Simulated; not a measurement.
# WS2 (Tungstenite): lattice vibrations and screening, part 3 of 4

This session takes WS2 (Tungstenite) and sets out to find the equilibrium cell, relax to small forces and stress and get the zone-centre modes.

DFT r2SCAN+D3(BJ), scalar-relativistic, plane waves, PAW. Earlier steps stand in the parts before.

### Step 5. Relaxing to 0.001 eV/Å

The response runs start from a cell at rest, found with their own mesh and filling of the bands.

File input.yaml:

```yaml
crystal:
  lattice:
    - [1.5847889781, 0.9149783431, 6.1885202817]
    - [-1.5847889781, 0.9149783431, 6.1885202817]
    - [0.0, -1.8299566862, 6.1885202817]
  atoms:
    - { symbol: W, position: [0.0006616432, 0.0006616432, 0.0006616432] }
    - { symbol: S, position: [0.2500216951, 0.2500216951, 0.2500216951] }
    - { symbol: S, position: [0.4180166616, 0.4180166616, 0.4180166616] }
basis:
  ecutwfc: 500
kpoints:
  mp_grid: { grid: [12, 12, 12] }
hamiltonian:
  xc: r2scan
  dispersion: d3bj
scf:
  occupations: { method: fixed }
output:
  forces: true
  stress: true
  eigenvalues: true
relax:
  adjacent_minimum: "off"
  f_tol: 0.001
  max_steps: 60
  cell: { stress_tol: 0.01 }
```

Started as:

```
$ dft run input.yaml --threads 2 --pin off --max-ram 5120MiB --backend cpu --events-out ev --progress --plain --runs-dir out
```

The program printed:

```text
Warning: the engine holds no damping parameters fitted to this dispersion correction and functional, so the run takes those fitted to r2scan beside the three-body term, which d3bj leaves out (hamiltonian.dispersion, under Limitations)
Warning: RAYON_NUM_THREADS=2 ignored (pool sized by the plan → 2); use --threads N
basis.fft_grid_basis auto: the FFT boxes are laid along the combinations [[1, 0, -1], [0, 1, -1], [0, 0, 1]] of the cell's own vectors, 3.170, 3.170 and 6.453 Å long. The dense box has 24×24×48 points. Along the cell's own vectors, as sized, it would have 48×48×48, 4.00 times as many. Of the 6 symmetry operations that the crystal satisfies within crystal.symmetry.tolerance (time reversal apart; of a slab, those that keep its plane) the dense box along the cell's own vectors carries 6, and the one as laid loses 4 of those. basis.fft_grid_basis: typed keeps the cell's own vectors: state it where this run's energies or levels are differenced outside the engine with another run's, or held beside a run that keeps those vectors.
Engine: dft, x86_64-unknown-linux-gnu
Pseudopotentials: kind: paw
Pseudopotential: W, paw, valence charge 14, recommended cutoff 500 eV (meta_gga), W.paw
Pseudopotential: S, paw, valence charge 6, recommended cutoff 500 eV (meta_gga), S.paw
Functional definition: r2SCAN
  parameter k0 = 0.174
  parameter k1 = 0.065
  parameter a1 = 4.9479
  exchange = r2scan_x(k0 = k0, k1 = k1, a1 = a1)
  correlation = r2scan_c
Crystal: 3 atoms, lattice volume = 53.842 Å³
Basis set: ecut = 500 eV, 1373 PW (Γ), FFT grids on a1−a3, a2−a3, a3, exchange–correlation on 96×96×192 points (64 copies of the dense FFT grid, shifted against one another)
Bands: 17, of which v1, the nominal top of the filled ones, is band 13 counted from 1 (12 counted from 0)
Symmetry: 6 space group operations
Space group: R3m (ITA 160), of the structure as read, at distance tolerance 3.8e-5 Å
k-points: 189 of 1728 (time reversal used)
Non-local potential: W, projectors of the file, l = 0: 3, l = 1: 2, l = 2: 2, l = 3: 1
Non-local potential: S, projectors of the file, l = 0: 2, l = 1: 2, l = 2: 2
PAW form: soft (Blöchl's): semilocal exchange-correlation on the pseudo side does not see the compensation charge
PAW frozen core: W, regenerated for the run's functional (the file was generated under x = pbe(κ = 0.804, μ = 0.2195149727645171), c = pbe(β = 0.06672455060314922))
PAW frozen core: S, regenerated for the run's functional (the file was generated under x = pbe(κ = 0.804, μ = 0.2195149727645171), c = pbe(β = 0.06672455060314922))
PAW one-centre angular grid: W, 590 points (default); XC on 160 Gauss nodes
PAW one-centre angular grid: S, 302 points (default); XC on 160 Gauss nodes
Initial density: superposition of atomic densities (neutral atoms: chi_scale 0, normalization atom), corrected by the library's trained network
Initial wavefunctions: pseudopotential atomic-orbital guess
Functional: x = r2scan, c = r2scan; τ floored in thin density (d = 2e-4 eV/Å³)
SCF iter   1: F=—  HF=-12212.159860 eV  |F-HF|=—  |Δ(HF+E_count)|=         —  Δρ=7.93e-3  dr2=2.15e-2  dr2_τ=8.35e-2  ethr=1.77e-3  ⟨swp⟩=5.0  Hψ=15992  notcnv=0  defer=292
preconditioner: auto → none  [insulator: Δε(μ)=1.145 eV  Ē_g=9.280 eV  n_scr=16 (ndim 8)  ℏωp=21.5 eV  f_vac=0.018  ε∞_Penn≈6.4]
SCF iter   2: F=—  HF=-12212.234495 eV  |F-HF|=—  |Δ(HF+E_count)|=   7.46e-2  Δρ=5.72e-3  dr2=3.03e-2  dr2_τ=2.41e-3  ethr=8.27e-5  ⟨swp⟩=2.7  Hψ=6990  notcnv=0  defer=378
SCF iter   3: F=—  HF=-12212.233001 eV  |F-HF|=—  |Δ(HF+E_count)|=   1.49e-3  Δρ=3.62e-3  dr2=9.14e-3  dr2_τ=6.68e-4  ethr=8.27e-5  ⟨swp⟩=2.5  Hψ=5019  notcnv=0  defer=378
SCF iter   4: F=—  HF=-12212.233376 eV  |F-HF|=—  |Δ(HF+E_count)|=   3.75e-4  Δρ=1.64e-3  dr2=5.63e-4  dr2_τ=5.33e-5  ethr=3.52e-5  ⟨swp⟩=2.1  Hψ=4558  notcnv=0  defer=378
SCF iter   5: F=—  HF=-12212.234015 eV  |F-HF|=—  |Δ(HF+E_count)|=   6.40e-4  Δρ=4.49e-4  dr2=9.54e-5  dr2_τ=5.62e-6  ethr=2.17e-6  ⟨swp⟩=2.6  Hψ=5608  notcnv=0  defer=378
SCF iter   6: F=—  HF=-12212.234043 eV  |F-HF|=—  |Δ(HF+E_count)|=   2.73e-5  Δρ=1.27e-4  dr2=1.43e-5  dr2_τ=6.24e-7  ethr=3.67e-7  ⟨swp⟩=2.2  Hψ=4686  notcnv=0  defer=121
SCF iter   7: F=—  HF=-12212.234041 eV  |F-HF|=—  |Δ(HF+E_count)|=   2.15e-6  Δρ=4.13e-5  dr2=3.66e-7  dr2_τ=3.64e-8  ethr=5.49e-8  ⟨swp⟩=2.3  Hψ=4607  notcnv=0  defer=130
SCF iter   8: F=-12212.234041 eV  HF=-12212.234041 eV  |F-HF|=2.54e-8  |Δ(HF+E_count)|=   4.72e-7  Δρ=1.01e-5  dr2=1.93e-8  dr2_τ=1.73e-9  ethr=3.85e-10  ⟨swp⟩=8.8  Hψ=18978  notcnv=0
SCF 1 converged in 8 iterations: F = -12212.234041 eV  dr2 = 1.93e-8
relax step   1: F+E_penalty+E_count = -12212.23404108 eV  Δ(F+E_penalty+E_count) = +0.000e0 eV  max|allowed force component| = 2.486e-3 eV/Å  Δτ_max = 0.0000 Å  P = -0.005 GPa  Ω = 53.842 Å³  (8 SCF iters, dr2 threshold 1.00e-7 eV, accepted)
Crystal: 3 atoms, lattice volume = 53.878 Å³
Initial density: handed on by an earlier stage of this run
Initial wavefunctions: those handed on with the density
iter 1 solved again at ethr=1.70e-8 eV; its pass at ethr=3.10e-3 eV (dr2=4.43e-6 eV) is discarded
SCF iter   1: F=—  HF=-12212.234003 eV  |F-HF|=—  |Δ(HF+E_count)|=         —  Δρ=1.18e-4  dr2=4.82e-6  dr2_τ=3.96e-5  ethr=1.70e-8  ⟨swp⟩=3.2  Hψ=18327  notcnv=0  defer=378
preconditioner: auto → none  [insulator: Δε(μ)=1.157 eV  Ē_g=9.304 eV  n_scr=16 (ndim 8)  ℏωp=21.5 eV  f_vac=0.016  ε∞_Penn≈6.3]
SCF iter   2: F=—  HF=-12212.234037 eV  |F-HF|=—  |Δ(HF+E_count)|=   3.33e-5  Δρ=6.27e-5  dr2=1.00e-6  dr2_τ=6.46e-8  ethr=1.70e-8  ⟨swp⟩=2.1  Hψ=5507  notcnv=0
SCF iter   3: F=—  HF=-12212.234039 eV  |F-HF|=—  |Δ(HF+E_count)|=   1.92e-6  Δρ=2.71e-5  dr2=6.09e-7  dr2_τ=3.98e-8  ethr=3.86e-9  ⟨swp⟩=2.1  Hψ=4416  notcnv=0
SCF iter   4: F=—  HF=-12212.234039 eV  |F-HF|=—  |Δ(HF+E_count)|=   1.42e-7  Δρ=2.55e-5  dr2=1.07e-6  dr2_τ=6.22e-8  ethr=2.34e-9  ⟨swp⟩=2.7  Hψ=5764  notcnv=0
SCF iter   5: F=—  HF=-12212.234039 eV  |F-HF|=—  |Δ(HF+E_count)|=   1.52e-7  Δρ=3.81e-6  dr2=1.42e-8  dr2_τ=5.79e-10  ethr=2.34e-9  ⟨swp⟩=2.0  Hψ=4350  notcnv=0
SCF iter   6: F=-12212.234039 eV  HF=-12212.234039 eV  |F-HF|=2.20e-10  |Δ(HF+E_count)|=   1.45e-9  Δρ=2.16e-6  dr2=1.50e-9  dr2_τ=1.42e-10  ethr=1.26e-11  ⟨swp⟩=6.0  Hψ=18852  notcnv=0
SCF 2 converged in 6 iterations: F = -12212.234039 eV  dr2 = 1.50e-9
relax step   2: F+E_penalty+E_count = -12212.23403868 eV  Δ(F+E_penalty+E_count) = +2.403e-6 eV  max|allowed force component| = 8.108e-4 eV/Å  Δτ_max = 0.0014 Å  P = +0.017 GPa  Ω = 53.878 Å³  energy of the carried Pulay correction = -9.943e-6 eV  (6 SCF iters, dr2 threshold 3.28e-9 eV, accepted)
Crystal: 3 atoms, lattice volume = 53.891 Å³
iter 1 solved again at ethr=5.93e-9 eV; its pass at ethr=3.10e-3 eV (dr2=1.54e-6 eV) is discarded
SCF iter   1: F=—  HF=-12212.234034 eV  |F-HF|=—  |Δ(HF+E_count)|=         —  Δρ=2.33e-5  dr2=1.38e-6  dr2_τ=1.54e-6  ethr=5.93e-9  ⟨swp⟩=2.0  Hψ=16254  notcnv=0
preconditioner: auto → none  [insulator: Δε(μ)=1.159 eV  Ē_g=9.304 eV  n_scr=16 (ndim 8)  ℏωp=21.5 eV  f_vac=0.016  ε∞_Penn≈6.3]
SCF iter   2: F=—  HF=-12212.234036 eV  |F-HF|=—  |Δ(HF+E_count)|=   2.19e-6  Δρ=4.86e-5  dr2=4.56e-6  dr2_τ=2.16e-7  ethr=5.30e-9  ⟨swp⟩=2.2  Hψ=5214  notcnv=0  recentre
SCF iter   3: F=—  HF=-12212.234036 eV  |F-HF|=—  |Δ(HF+E_count)|=   7.56e-7  Δρ=8.87e-6  dr2=3.03e-8  dr2_τ=2.14e-9  ethr=5.30e-9  ⟨swp⟩=2.0  Hψ=4524  notcnv=0
SCF iter   4: F=—  HF=-12212.234036 eV  |F-HF|=—  |Δ(HF+E_count)|=   8.55e-9  Δρ=2.94e-6  dr2=6.76e-9  dr2_τ=5.49e-10  ethr=1.17e-10  ⟨swp⟩=2.0  Hψ=4914  notcnv=0
SCF iter   5: F=-12212.234036 eV  HF=-12212.234036 eV  |F-HF|=3.64e-12  |Δ(HF+E_count)|=  1.07e-10  Δρ=8.50e-7  dr2=2.87e-10  dr2_τ=3.56e-11  ethr=5.92e-12  ⟨swp⟩=7.0  Hψ=16160  notcnv=0
SCF 3 converged in 5 iterations: F = -12212.234036 eV  dr2 = 2.87e-10
relax step   3: F+E_penalty+E_count = -12212.23403556 eV  Δ(F+E_penalty+E_count) = +3.118e-6 eV  max|allowed force component| = 1.497e-3 eV/Å  Δτ_max = 0.0001 Å  P = -0.005 GPa  Ω = 53.891 Å³  energy of the carried Pulay correction = -1.331e-5 eV  (5 SCF iters, dr2 threshold 1.54e-9 eV, accepted)
Crystal: 3 atoms, lattice volume = 53.898 Å³
iter 1 solved again at ethr=1.91e-8 eV; its pass at ethr=3.10e-3 eV (dr2=4.97e-6 eV) is discarded
SCF iter   1: F=—  HF=-12212.234007 eV  |F-HF|=—  |Δ(HF+E_count)|=         —  Δρ=8.89e-5  dr2=5.30e-6  dr2_τ=8.37e-6  ethr=1.91e-8  ⟨swp⟩=2.2  Hψ=16090  notcnv=0
preconditioner: auto → none  [insulator: Δε(μ)=1.158 eV  Ē_g=9.299 eV  n_scr=16 (ndim 8)  ℏωp=21.5 eV  f_vac=0.016  ε∞_Penn≈6.3]
SCF iter   2: F=—  HF=-12212.234010 eV  |F-HF|=—  |Δ(HF+E_count)|=   2.80e-6  Δρ=7.15e-5  dr2=8.92e-6  dr2_τ=6.38e-7  ethr=1.91e-8  ⟨swp⟩=2.0  Hψ=4914  notcnv=0
SCF iter   3: F=—  HF=-12212.234009 eV  |F-HF|=—  |Δ(HF+E_count)|=   1.57e-6  Δρ=3.40e-5  dr2=7.61e-7  dr2_τ=4.59e-8  ethr=1.91e-8  ⟨swp⟩=2.0  Hψ=4477  notcnv=0
SCF iter   4: F=—  HF=-12212.234009 eV  |F-HF|=—  |Δ(HF+E_count)|=   2.54e-7  Δρ=1.20e-5  dr2=6.30e-8  dr2_τ=5.23e-9  ethr=2.93e-9  ⟨swp⟩=2.2  Hψ=4805  notcnv=0
SCF iter   5: F=—  HF=-12212.234009 eV  |F-HF|=—  |Δ(HF+E_count)|=   6.12e-9  Δρ=3.61e-6  dr2=3.98e-9  dr2_τ=1.54e-10  ethr=2.42e-10  ⟨swp⟩=2.2  Hψ=3896  notcnv=0
SCF iter   6: F=—  HF=-12212.234009 eV  |F-HF|=—  |Δ(HF+E_count)|=   1.58e-9  Δρ=6.33e-7  dr2=3.11e-10  dr2_τ=1.74e-11  ethr=1.19e-12  ⟨swp⟩=4.8  Hψ=17728  notcnv=0
SCF iter   7: F=-12212.234009 eV  HF=-12212.234009 eV  |F-HF|=8.91e-11  |Δ(HF+E_count)|=  1.82e-11  Δρ=3.27e-7  dr2=1.22e-10  dr2_τ=3.87e-12  ethr=1.19e-12  ⟨swp⟩=5.0  Hψ=11277  notcnv=0
SCF 4 converged in 7 iterations: F = -12212.234009 eV  dr2 = 1.22e-10
relax step   4: F+E_penalty+E_count = -12212.23400897 eV  Δ(F+E_penalty+E_count) = +2.659e-5 eV  max|allowed force component| = 2.301e-2 eV/Å  Δτ_max = 0.0009 Å  P = -0.124 GPa  Ω = 53.898 Å³  energy of the carried Pulay correction = -1.542e-5 eV  (7 SCF iters, dr2 threshold 3.10e-10 eV, rejected (line search))
Crystal: 3 atoms, lattice volume = 53.882 Å³
iter 1 solved again at ethr=2.27e-8 eV; its pass at ethr=3.10e-3 eV (dr2=5.91e-6 eV) is discarded
SCF iter   1: F=—  HF=-12212.234034 eV  |F-HF|=—  |Δ(HF+E_count)|=         —  Δρ=8.31e-5  dr2=6.32e-6  dr2_τ=8.71e-6  ethr=2.27e-8  ⟨swp⟩=2.0  Hψ=16254  notcnv=0
preconditioner: auto → none  [insulator: Δε(μ)=1.159 eV  Ē_g=9.303 eV  n_scr=16 (ndim 8)  ℏωp=21.5 eV  f_vac=0.016  ε∞_Penn≈6.3]
SCF iter   2: F=—  HF=-12212.234042 eV  |F-HF|=—  |Δ(HF+E_count)|=   7.73e-6  Δρ=9.03e-5  dr2=1.55e-5  dr2_τ=9.75e-7  ethr=2.27e-8  ⟨swp⟩=2.1  Hψ=4926  notcnv=0  recentre
SCF iter   3: F=—  HF=-12212.234037 eV  |F-HF|=—  |Δ(HF+E_count)|=   4.92e-6  Δρ=2.81e-5  dr2=3.51e-7  dr2_τ=1.77e-8  ethr=2.27e-8  ⟨swp⟩=2.1  Hψ=4524  notcnv=0
SCF iter   4: F=—  HF=-12212.234038 eV  |F-HF|=—  |Δ(HF+E_count)|=   1.79e-6  Δρ=9.28e-6  dr2=6.34e-8  dr2_τ=8.83e-9  ethr=1.35e-9  ⟨swp⟩=2.0  Hψ=4905  notcnv=0
SCF iter   5: F=—  HF=-12212.234038 eV  |F-HF|=—  |Δ(HF+E_count)|=   5.03e-9  Δρ=3.36e-6  dr2=4.47e-9  dr2_τ=2.13e-10  ethr=2.44e-10  ⟨swp⟩=2.0  Hψ=3778  notcnv=0
SCF iter   6: F=—  HF=-12212.234038 eV  |F-HF|=—  |Δ(HF+E_count)|=  8.49e-10  Δρ=8.13e-7  dr2=7.67e-10  dr2_τ=3.17e-11  ethr=1.72e-11  ⟨swp⟩=2.1  Hψ=4663  notcnv=0
SCF iter   7: F=—  HF=-12212.234038 eV  |F-HF|=—  |Δ(HF+E_count)|=  5.09e-11  Δρ=3.48e-7  dr2=1.32e-10  dr2_τ=2.34e-12  ethr=2.95e-12  ⟨swp⟩=1.1  Hψ=3253  notcnv=0
SCF iter   8: F=—  HF=-12212.234038 eV  |F-HF|=—  |Δ(HF+E_count)|=  9.09e-12  Δρ=1.56e-7  dr2=3.63e-11  dr2_τ=9.26e-13  ethr=1.00e-12  ⟨swp⟩=1.0  Hψ=3215  notcnv=0
SCF iter   9: F=—  HF=-12212.234038 eV  |F-HF|=—  |Δ(HF+E_count)|=  9.09e-12  Δρ=6.59e-8  dr2=3.89e-12  dr2_τ=1.52e-13  ethr=1.00e-12  ⟨swp⟩=1.0  Hψ=3213  notcnv=0
SCF iter  10: F=-12212.234038 eV  HF=-12212.234038 eV  |F-HF|=1.82e-12  |Δ(HF+E_count)|=  3.64e-12  Δρ=1.84e-8  dr2=2.65e-13  dr2_τ=1.09e-14  ethr=1.00e-12  ⟨swp⟩=6.9  Hψ=16639  notcnv=0
SCF 5 converged in 10 iterations: F = -12212.234038 eV  dr2 = 2.65e-13
relax step   5: F+E_penalty+E_count = -12212.23403841 eV  Δ(F+E_penalty+E_count) = -2.850e-6 eV  max|allowed force component| = 1.173e-5 eV/Å  Δτ_max = 0.0002 Å  P = -0.000 GPa  Ω = 53.882 Å³  energy of the carried Pulay correction = -1.086e-5 eV  (10 SCF iters, accepted)
Initial wavefunctions: pseudopotential atomic-orbital guess (no wavefunctions were taken with the density)
iter 1 solved again at ethr=3.45e-7 eV; its pass at ethr=3.10e-3 eV (dr2=8.98e-5 eV) is discarded
SCF iter   1: F=—  HF=-12212.234047 eV  |F-HF|=—  |Δ(HF+E_count)|=         —  Δρ=2.00e-6  dr2=5.25e-10  dr2_τ=2.38e-9  ethr=3.45e-7  ⟨swp⟩=3.0  Hψ=24736  notcnv=0  defer=378
eigensolver tolerance schedule: the retry pair's looser diagonalisation over-reported the residual by 170959.28 of it (diagonalisation noise at an unbounded share of the residual, at the tolerance the schedule requests for it); recorded, not acted on — ethr = c·dr2/N_el stays at c = 1.0e-1
preconditioner: auto → none  [insulator: Δε(μ)=1.158 eV  Ē_g=9.304 eV  n_scr=16 (ndim 8)  ℏωp=21.5 eV  f_vac=0.016  ε∞_Penn≈6.3]
SCF iter   2: F=—  HF=-12212.234047 eV  |F-HF|=—  |Δ(HF+E_count)|=   3.96e-7  Δρ=1.06e-6  dr2=4.80e-10  dr2_τ=8.98e-11  ethr=2.02e-12  ⟨swp⟩=5.0  Hψ=10112  notcnv=0  defer=307
SCF iter   3: F=—  HF=-12212.234047 eV  |F-HF|=—  |Δ(HF+E_count)|=  2.00e-11  Δρ=8.20e-7  dr2=1.30e-10  dr2_τ=4.90e-11  ethr=1.85e-12  ⟨swp⟩=2.0  Hψ=4486  notcnv=0  defer=307
SCF iter   4: F=—  HF=-12212.234047 eV  |F-HF|=—  |Δ(HF+E_count)|=  2.91e-11  Δρ=5.32e-7  dr2=6.06e-11  dr2_τ=2.87e-11  ethr=1.00e-12  ⟨swp⟩=2.7  Hψ=4566  notcnv=0  defer=307
SCF iter   5: F=—  HF=-12212.234047 eV  |F-HF|=—  |Δ(HF+E_count)|=  2.18e-11  Δρ=2.00e-7  dr2=1.13e-11  dr2_τ=3.51e-12  ethr=1.00e-12  ⟨swp⟩=1.0  Hψ=3213  notcnv=0  defer=307
SCF iter   6: F=—  HF=-12212.234047 eV  |F-HF|=—  |Δ(HF+E_count)|=  9.09e-12  Δρ=6.63e-8  dr2=1.23e-12  dr2_τ=5.77e-13  ethr=1.00e-12  ⟨swp⟩=1.0  Hψ=3213  notcnv=0  defer=307
SCF iter   7: F=-12212.234047 eV  HF=-12212.234047 eV  |F-HF|=7.28e-12  |Δ(HF+E_count)|=  3.64e-12  Δρ=3.29e-8  dr2=4.38e-13  dr2_τ=8.40e-14  ethr=1.00e-12  ⟨swp⟩=9.7  Hψ=18043  notcnv=0
SCF 6 converged in 7 iterations: F = -12212.234047 eV  dr2 = 4.38e-13
relax step   6: F+E_penalty+E_count = -12212.23404709 eV  Δ(F+E_penalty+E_count) = -8.677e-6 eV  max|allowed force component| = 9.580e-6 eV/Å  Δτ_max = 0.0000 Å  P = +0.000 GPa  Ω = 53.882 Å³  stress off target by 6.60e-4 GPa  SCF on the basis re-selected at this cell (its energy is not comparable with the rows above)  (7 SCF iters)
basis re-selected at this cell: Δ(F+E_penalty+E_count) = -8.677e-6 eV, ΔP = +0.000 GPa vs the last step (what re-selecting the basis moved, of the pressure what is left beyond the Pulay correction that the steps carried, after the strain that the cell walked since its last selection, with what the two solves' SCF thresholds leave and, on support functions, any second-order correction that the steps lacked; it is no measure of the basis error at this ecutwfc). This SCF's stress stands 6.60e-4 GPa from its target on what of the cell is left free (relax.cell.stress_tol is 1.00e-2 GPa) and its largest allowed force component is 9.58e-6 eV/Å (relax.f_tol is 1.00e-3 eV/Å): within both
SCF converged after 7 iterations
Free energy (F): -12212.234047 eV
Harris-Foulkes:  -12212.234047 eV  (|F-HF|=7.28e-12)
Internal energy: -12212.234047 eV  (E = F + TS)
E sigma→0 (E₀):  -12212.234047 eV
Fermi energy:    11.443970 eV
--- Per-component energies (eV) ---
  E_band       = -212.253956
  E_kinetic    = 667.351281
  E_local      = -1785.896801  (includes V_loc(G=0)·N_el)
  E_nonlocal   = 57.820097
  E_hartree    = 710.114572
  E_xc         = -433.639361
  E_vxc        = -450.380782  (∫ρ·V_xc dr)
  E_paw        = -9812.234735  (= ΣΔE_a)
  E_vpaw       = -143.627185  (= ΣTr[D̂ρ^β])
  E_aug_tail   = -0.000047  (compensation charges beyond the density's cutoff)
  E_vtau       = 22.250340  (kinetic-family band-sum trace: ∫τ·v_τ [+ j·A + Jᵃ·Aᵃ] dr)
  E_ewald      = -1614.340309
  E_disp       = -0.601261  (pairwise vdW)
  E_core_change = -0.807482  (= ΣΔE_core)
  E_smearing   = -0.000000  (= −TS)
  E_closure    = 0.000000  (closes the sum)
  Σ components = -12212.234047   (vs F -12212.234047, Δ=0.00e0)
--- Forces (eV/Å), atoms counted from 1 ---
  atom   1  W      0.00000000     0.00000000    -0.00000565
  atom   2  S      0.00000000    -0.00000000     0.00000938
  atom   3  S      0.00000000     0.00000000    -0.00000433
  max |Σ_I F_I| component: 5.94e-7 eV/Å
--- Stress (GPa, compression-positive) ---
        0.000380       0.000000      -0.000000
        0.000000       0.000380      -0.000000
       -0.000000      -0.000000      -0.000660
  P = ⅓ Tr σ = 0.0000 GPa (0.000 kbar)
--- Band table (eV; the first three rows and the last of 189) ---
  k-point 0: bands = ["-65.1371", "-28.7854", "-28.6144", "-28.6144", "-4.9483", "-2.8902", "3.5232", "7.6666", "7.6666", "8.9385", "8.9385", "9.7411", "10.2237", "13.7740", "13.7740", "14.0491", "14.0491"]
  k-point 1: bands = ["-65.1358", "-28.7806", "-28.6400", "-28.6203", "-4.8257", "-2.8558", "3.6731", "7.3637", "7.7854", "8.4772", "8.7484", "9.8733", "10.2634", "13.6743", "13.7767", "13.9240", "14.0157"]
  k-point 2: bands = ["-65.1321", "-28.7676", "-28.7095", "-28.6364", "-4.4759", "-2.7576", "4.0806", "6.6557", "7.6788", "8.1136", "8.3043", "9.7703", "10.1694", "13.1028", "13.7184", "13.9794", "14.4928"]
  k-point 188: bands = ["-65.1371", "-28.7854", "-28.6144", "-28.6144", "-4.7395", "-3.2922", "4.5386", "7.4830", "7.6501", "7.6501", "8.9724", "8.9724", "11.4440", "13.8557", "13.8557", "13.9227", "13.9227"]
--- Relaxed structure (5 steps of the walk, 4 accepted, 1 SCFs on fresh bases) ---
  F+E_penalty+E_count = -12212.23404709 eV   max|allowed force component| = 9.580e-6 eV/Å   (the final SCF, on the basis selected at the relaxed cell)
  cell:  # Å, volume = 53.8815 Å³
    - [1.5846161257749831, 0.9148785467784085, 6.19442767691261]
    - [-1.5846161257749831, 0.9148785467784085, 6.19442767691261]
    - [-4.532022649129499e-33, -1.829757093556817, 6.19442767691261]
  atoms:
    - { symbol: W, position: [0.0006645611573967218, 0.0006645611573967218, 0.0006645611573967218] }
    - { symbol: S, position: [0.25009084505405077, 0.25009084505405077, 0.25009084505405077] }
    - { symbol: S, position: [0.4179445936885526, 0.4179445936885526, 0.4179445936885526] }
```

Wall time 2.8 min (2 threads of AMD EPYC (Zen 3), shared host); peak memory 0.67 GiB.

Step by step:

```
step  energy from step 1 (eV/cell)  largest force component (eV/Å)  pressure (GPa)  volume (Å³)
   1                        0.0000                          0.0025           -0.01        53.84
   2                        0.0000                          0.0008            0.02        53.88
   3                        0.0000                          0.0015            0.00        53.89
   4                        0.0000                          0.0230           -0.12        53.90
   5                        0.0000                          0.0000            0.00        53.88
   6                        0.0000                          0.0000            0.00        53.88
```

Step 1 is the start. Step 6 repeats the geometry before it on a plane-wave basis chosen anew for that cell, so its energy need not be comparable with the rows above. Step 4 was tried and not accepted.

Lengths and angles in the start's conventional setting:

|  | before | after | change |
| --- | --- | --- | --- |
| a (Å) | 3.170 | 3.169 | 0.0 % |
| b (Å) | 3.170 | 3.169 | 0.0 % |
| c (Å) | 18.566 | 18.583 | +0.1 % |
| volume (Å³/atom) | 17.95 | 17.96 | +0.1 % |
| shortest distance (Å) | 2.404 | 2.404 | 0.0 % |
| space group (0.01 Å) | R3m | R3m | same |

The run keeps the 6 symmetry operations of the start, so it could not have lowered the symmetry.

(Part 3 of 4 ends here.)
